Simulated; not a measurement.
# AlClH₄OSi: a spread of methods and bases

How do the results and run time of AlClH₄OSi respond when the settings are drawn wide?

Program: an electronic-structure code, Gaussian basis. Level of theory: the settings change from run to run. These are calculated values, not measurements.

### 1 The molecule

The geometry comes from an earlier relaxation with PBE0-D4 in a triple-zeta def2 set; it is a stationary point, not always the lowest conformer.

SMILES `[OH][Al]([SiH3])[Cl]`, 8 atoms, charge 0, spin multiplicity 1.

Atoms are counted from 1 here; the program's logs count them from 0.

Bond lengths: O1–Al2 1.687 Å, O1–H5 0.956 Å, Al2–Si3 2.433 Å, Al2–Cl4 2.104 Å, Si3–H6 1.489 Å, Si3–H7 1.487 Å, Si3–H8 1.489 Å. Angles: Al2–O1–H5 124.3°, O1–Al2–Si3 119.0°, O1–Al2–Cl4 118.8°, Si3–Al2–Cl4 122.2°, Al2–Si3–H6 110.4°, Al2–Si3–H7 111.1°, Al2–Si3–H8 110.2°, H6–Si3–H7 108.6°, H6–Si3–H8 108.1°, H7–Si3–H8 108.5°.

### 2 BCCD(T)/def2-mTZVPP

Options: high accuracy.

Contents of in.yaml:

```yaml
crystal:
  periodic: [false, false, false]
  atoms:
    - {symbol: O, position_ang: [0.311767, 1.846842, -1.156413]}
    - {symbol: Al, position_ang: [-0.179834, 0.251078, -0.913700]}
    - {symbol: Si, position_ang: [0.138840, -0.759959, 1.275844]}
    - {symbol: Cl, position_ang: [-1.043496, -0.798233, -2.519719]}
    - {symbol: H, position_ang: [0.228150, 2.316378, -1.985510]}
    - {symbol: H, position_ang: [-0.544848, 0.045955, 2.324205]}
    - {symbol: H, position_ang: [-0.407391, -2.142952, 1.310346]}
    - {symbol: H, position_ang: [1.588812, -0.816208, 1.609049]}
basis:
  gaussian: {orbitals: def2-mTZVPP}
hamiltonian: {xc: {name: HF}}
correlation: {method: bccd_t}
accuracy: high
```

Launch:

```sh
> dft run in.yaml --threads 2 --pin off --events-out ev --progress --plain --max-ram 4352MiB
```

Log, shortened:

```text
Functional definition: HF
  name "HF"
  cite "Fock, Z. Phys. 61, 126 (1930) doi:10.1007/BF01340294"
  parent pbe
[...]
2337 factors; integrals over basis functions are off by at most 1.2e-8 eV
[...]
mean field -29054.33674083 eV, -1067.7271814887 hartree, gradient 1.1e-8 eV, S^2 0.000000; 0 other end points of the search recorded, 0 dependent functions left out
16 core orbitals not correlated: weight in the atoms' cores, before any rotation towards them, 1.000 or more for the frozen orbitals, at most 0.000 for the correlated occupied ones
reference -29054.33674083 eV, -1067.7271814887 hartree; 12, 12 occupied and 92, 92 virtual orbitals, 2337 factors
second order -14.42382768 eV of doubles, -0.00000000 eV of singles
cycle   1  -15.08397546 eV  change   -6.6e-1 eV  update   9.3e-2
[...]
cycle  21  -15.52288551 eV  change   2.3e-10 eV  update  9.9e-10
perturbative correction -0.49935052 eV, -0.0183507931 hartree
Total energy: -29070.35897686 eV, -1068.3159878024 hartree
```

It took 26 s on 2 threads of Arm Neoverse V2, shared host; peak memory 1.4 GiB.

### 3 B97/ANO-RCC-VTZP

Options: atoms shaken by 0.15 Å, relativity set to scalar.

Contents of in.yaml:

```yaml
crystal:
  periodic: [false, false, false]
  atoms:
    - {symbol: O, position_ang: [0.296065, 1.968326, -1.204546]}
    - {symbol: Al, position_ang: [-0.392504, 0.401586, -1.030588]}
    - {symbol: Si, position_ang: [0.177962, -0.726893, 1.410736]}
    - {symbol: Cl, position_ang: [-1.141526, -0.754012, -2.645289]}
    - {symbol: H, position_ang: [0.295493, 2.395536, -2.115149]}
    - {symbol: H, position_ang: [-0.654127, 0.151333, 2.407511]}
    - {symbol: H, position_ang: [-0.404188, -2.261891, 1.310107]}
    - {symbol: H, position_ang: [1.336997, -0.711745, 1.677932]}
basis:
  gaussian: {orbitals: ANO-RCC-VTZP}
hamiltonian: {xc: {name: B97}, pseudopotentials: {relativity: scalar}}
output: {forces: true}
```

The command is unchanged.

Log, shortened:

```text
Functional definition: B97
  name "B97"
  cite "Becke, J. Chem. Phys. 107, 8554 (1997) doi:10.1063/1.475007"
[...]
      + integral(e_c_pw_opposite_spin*poly(b97_u_opposite, cos0, cos1, cos2))
1529 factors; their error is unknown
[...]
mean field -29177.59224360 eV, -1072.2567376701 hartree, gradient 2.0e-5 eV, S^2 0.000000; 0 other end points of the search recorded, 0 dependent functions left out
[...]
reference -29177.59228790 eV, -1072.2567392980 hartree; 28, 28 occupied and 160, 160 virtual orbitals, 1529 factors
Total energy: -29177.59228790 eV, -1072.2567392980 hartree
Relativity: scalar
Atom 0 at     0.296065     1.968326    -1.204546 Å, force    -0.338343     0.599928    -2.122772 eV/Å
Atom 1 at    -0.392504     0.401586    -1.030588 Å, force     0.936689    -0.646690     1.452001 eV/Å
Atom 2 at     0.177962    -0.726893     1.410736 Å, force   -12.180283    -0.506502    -3.387963 eV/Å
Atom 3 at    -1.141526    -0.754012    -2.645289 Å, force    -0.057021     0.214233     0.059591 eV/Å
Atom 4 at     0.295493     2.395536    -2.115149 Å, force     0.014865    -0.784113     1.906835 eV/Å
Atom 5 at    -0.654127     0.151333     2.407511 Å, force     0.670706    -0.865277    -0.593134 eV/Å
Atom 6 at    -0.404188    -2.261891     1.310107 Å, force     0.724817     1.875219     0.325592 eV/Å
Atom 7 at     1.336997    -0.711745     1.677932 Å, force    10.228570     0.113202     2.359850 eV/Å
Dipole moment:     0.043822     0.147054    -0.006482 e Å
```

Run time: 16 s. Hardware: 2 threads of Arm Neoverse V2, shared host; peak memory 0.69 GiB.

Largest force 12.653 eV/Å, dipole 0.74 D.

### 4 PBE0-DH/aug-pcseg-2

Set apart from the defaults: multiplicity 3, atoms shaken by 0.08 Å, a grid of angular degree 47.

Contents of in.yaml:

```yaml
crystal:
  periodic: [false, false, false]
  atoms:
    - {symbol: O, position_ang: [0.283910, 1.751320, -1.230279]}
    - {symbol: Al, position_ang: [-0.281362, 0.132439, -1.030852]}
    - {symbol: Si, position_ang: [0.016291, -0.696706, 1.304373]}
    - {symbol: Cl, position_ang: [-1.127264, -0.889649, -2.420520]}
    - {symbol: H, position_ang: [0.190341, 2.410113, -1.977340]}
    - {symbol: H, position_ang: [-0.538030, 0.081570, 2.203229]}
    - {symbol: H, position_ang: [-0.480264, -2.233641, 1.338771]}
    - {symbol: H, position_ang: [1.631936, -0.804150, 1.589546]}
basis:
  gaussian: {orbitals: aug-pcseg-2, final_grid: {core_spheres: 20, valence_spheres: 16, degree: 47}}
magnetization: {spin_polarized: true, initial_magnetization: 2}
hamiltonian: {xc: {name: PBE0-DH}}
output: {forces: true}
```

Launched as before.

Log, shortened:

```text
Functional definition: PBE0-DH
  name "PBE0-DH"
  cite "Brémond & Adamo, J. Chem. Phys. 135, 024106 (2011) doi:10.1063/1.3604569"
  cite "Perdew, Burke & Ernzerhof, Phys. Rev. Lett. 77, 3865 (1996) doi:10.1103/PhysRevLett.77.3865"
[...]
1803 factors; integrals over basis functions are off by at most 1.0e-3 eV
[...]
mean field -29092.24313795 eV, -1069.1202158891 hartree, gradient 2.4e-6 eV, S^2 2.005912; 5 other end points of the search recorded, 0 dependent functions left out
16 core orbitals not correlated: weight in the atoms' cores, before any rotation towards them, 1.000 or more for the frozen orbitals, at most 0.000 for the correlated occupied ones
reference -29092.24318412 eV, -1069.1202175859 hartree; 13, 11 occupied and 259, 261 virtual orbitals, 1803 factors
second order -20.47042965 eV of doubles, -0.00000000 eV of singles
[...]
Total energy: -29094.80198783 eV, -1069.2142518877 hartree
Atom 0 at     0.283910     1.751320    -1.230279 Å, force    -0.307618     0.765590    -1.246487 eV/Å
Atom 1 at    -0.281362     0.132439    -1.030852 Å, force     1.981838     3.327230     1.851419 eV/Å
Atom 2 at     0.016291    -0.696706     1.304373 Å, force     3.199889    -4.961959    -2.127752 eV/Å
Atom 3 at    -1.127264    -0.889649    -2.420520 Å, force    -1.791310    -2.323629    -2.712106 eV/Å
Atom 4 at     0.190341     2.410113    -1.977340 Å, force     0.038322    -1.852693     1.832347 eV/Å
Atom 5 at    -0.538030     0.081570     2.203229 Å, force    -1.812195     2.749728     3.036324 eV/Å
Atom 6 at    -0.480264    -2.233641     1.338771 Å, force     0.296725     1.928409    -0.375470 eV/Å
Atom 7 at     1.631936    -0.804150     1.589546 Å, force    -1.605650     0.367325    -0.258274 eV/Å
Dipole moment:    -0.021061     0.015637     0.214831 e Å
```

It took 2.1 min on 2 threads of Arm Neoverse V2, shared host; peak memory 1.6 GiB.

Largest force 6.276 eV/Å, dipole 1.04 D, ⟨S²⟩ 2.006.

### 5 PBE-QIDH/cc-pVDZ

Options: charge -1, multiplicity 2, coordinates scaled by 0.96, the search for lower states set to full.

Contents of in.yaml:

```yaml
crystal:
  periodic: [false, false, false]
  atoms:
    - {symbol: O, position_ang: [0.299296, 1.772968, -1.110156]}
    - {symbol: Al, position_ang: [-0.172640, 0.241035, -0.877152]}
    - {symbol: Si, position_ang: [0.133286, -0.729561, 1.224810]}
    - {symbol: Cl, position_ang: [-1.001756, -0.766304, -2.418930]}
    - {symbol: H, position_ang: [0.219024, 2.223723, -1.906090]}
    - {symbol: H, position_ang: [-0.523054, 0.044117, 2.231236]}
    - {symbol: H, position_ang: [-0.391096, -2.057234, 1.257932]}
    - {symbol: H, position_ang: [1.525259, -0.783560, 1.544687]}
basis:
  gaussian: {orbitals: cc-pVDZ}
total_charge: -1
magnetization: {spin_polarized: true, initial_magnetization: 1}
hamiltonian: {xc: {name: PBE-QIDH}}
scf: {lower_state_search: full}
output: {forces: true}
```

Launched as before.

Log, shortened:

```text
Functional definition: PBE-QIDH
  name "PBE-QIDH"
  cite "Brémond, Sancho-García, Pérez-Jiménez & Adamo, J. Chem. Phys. 141, 031101 (2014) doi:10.1063/1.4890314"
  cite "Perdew, Burke & Ernzerhof, Phys. Rev. Lett. 77, 3865 (1996) doi:10.1103/PhysRevLett.77.3865"
[...]
858 factors; integrals over basis functions are off by at most 1.2e-3 eV
[...]
mean field -29085.06966658 eV, -1068.8565956783 hartree, gradient 6.0e-6 eV, S^2 0.761770; 4 other end points of the search recorded, 0 dependent functions left out
16 core orbitals not correlated: weight in the atoms' cores, before any rotation towards them, 1.000 or more for the frozen orbitals, at most 0.000 for the correlated occupied ones
reference -29085.06968089 eV, -1068.8565962046 hartree; 13, 12 occupied and 59, 60 virtual orbitals, 858 factors
second order -15.10762228 eV of doubles, -0.00000000 eV of singles
[...]
Total energy: -29090.10555499 eV, -1069.0416611640 hartree
Atom 0 at     0.299296     1.772968    -1.110156 Å, force     1.526092     3.517638     0.880508 eV/Å
Atom 1 at    -0.172640     0.241035    -0.877152 Å, force    -0.156584    -2.839175     3.055162 eV/Å
Atom 2 at     0.133286    -0.729561     1.224810 Å, force    -0.317384     0.838699    -2.018546 eV/Å
Atom 3 at    -1.001756    -0.766304    -2.418930 Å, force    -1.472034    -1.644192    -2.935801 eV/Å
Atom 4 at     0.219024     2.223723    -1.906090 Å, force    -0.158580     1.164892    -1.896139 eV/Å
Atom 5 at    -0.523054     0.044117     2.231236 Å, force    -0.452225     0.630000     1.653823 eV/Å
Atom 6 at    -0.391096    -2.057234     1.257932 Å, force    -0.502775    -1.463286     0.212011 eV/Å
Atom 7 at     1.525259    -0.783560     1.544687 Å, force     1.533491    -0.204576     1.048982 eV/Å
Dipole moment:    -0.065087     0.179886    -0.457470 e Å
```

Run time: 12 s. Hardware: 2 threads of Arm Neoverse V2, shared host.

Largest force 4.174 eV/Å, ⟨S²⟩ 0.762.

### 6 PBE/aug-pcseg-2

Options: charge +1, multiplicity 2, atoms shaken by 0.08 Å, a grid of angular degree 11, D3(BJ) with three-body dispersion, relativity set to scalar.

Contents of in.yaml:

```yaml
crystal:
  periodic: [false, false, false]
  atoms:
    - {symbol: O, position_ang: [0.286273, 1.859853, -1.223290]}
    - {symbol: Al, position_ang: [-0.114213, 0.169484, -0.936724]}
    - {symbol: Si, position_ang: [0.188960, -0.734599, 1.242107]}
    - {symbol: Cl, position_ang: [-1.071509, -0.883114, -2.529487]}
    - {symbol: H, position_ang: [0.280870, 2.317794, -1.967182]}
    - {symbol: H, position_ang: [-0.581671, -0.018475, 2.228886]}
    - {symbol: H, position_ang: [-0.331517, -2.039561, 1.294581]}
    - {symbol: H, position_ang: [1.748671, -0.803378, 1.580589]}
basis:
  gaussian: {orbitals: aug-pcseg-2, final_grid: {core_spheres: 5, valence_spheres: 4, degree: 11}}
total_charge: 1
magnetization: {spin_polarized: true, initial_magnetization: 1}
hamiltonian: {xc: {name: PBE}, dispersion: d3bjatm, pseudopotentials: {relativity: scalar}}
output: {forces: true}
```

Same command.

Log, shortened:

```text
Functional definition: PBE
  name "PBE"
  cite "Perdew, Burke & Ernzerhof, Phys. Rev. Lett. 77, 3865 (1996) doi:10.1103/PhysRevLett.77.3865"
  parent pbe
[...]
1408 factors; their error is unknown
[...]
mean field -29151.12819151 eV, -1071.2842016935 hartree, gradient 2.6e-6 eV, S^2 0.752740; 6 other end points of the search recorded, 0 dependent functions left out
[...]
reference -29151.12826037 eV, -1071.2842042241 hartree; 28, 27 occupied and 260, 261 virtual orbitals, 1408 factors
Total energy: -29151.28943937 eV, -1071.2901274431 hartree
Relativity: scalar
Atom 0 at     0.286273     1.859853    -1.223290 Å, force    -0.193707    -5.134775     6.375366 eV/Å
Atom 1 at    -0.114213     0.169484    -0.936724 Å, force    -0.042615     2.325504    -2.253236 eV/Å
Atom 2 at     0.188960    -0.734599     1.242107 Å, force     2.205306    -0.395540     1.824666 eV/Å
Atom 3 at    -1.071509    -0.883114    -2.529487 Å, force     0.272698     0.017292     0.633094 eV/Å
Atom 4 at     0.280870     2.317794    -1.967182 Å, force    -0.059489     3.486734    -5.824914 eV/Å
Atom 5 at    -0.581671    -0.018475     2.228886 Å, force    -0.508093     1.015735     0.306031 eV/Å
Atom 6 at    -0.331517    -2.039561     1.294581 Å, force    -0.598356    -1.666930    -0.363655 eV/Å
Atom 7 at     1.748671    -0.803378     1.580589 Å, force    -1.075744     0.351980    -0.697352 eV/Å
Dipole moment:     0.213368    -0.065379     0.412791 e Å
```

It took 23 s on 2 threads of Arm Neoverse V2, shared host; peak memory 1.1 GiB.

Largest force 8.188 eV/Å, ⟨S²⟩ 0.753.

(Part 1 of 2 ends here.)
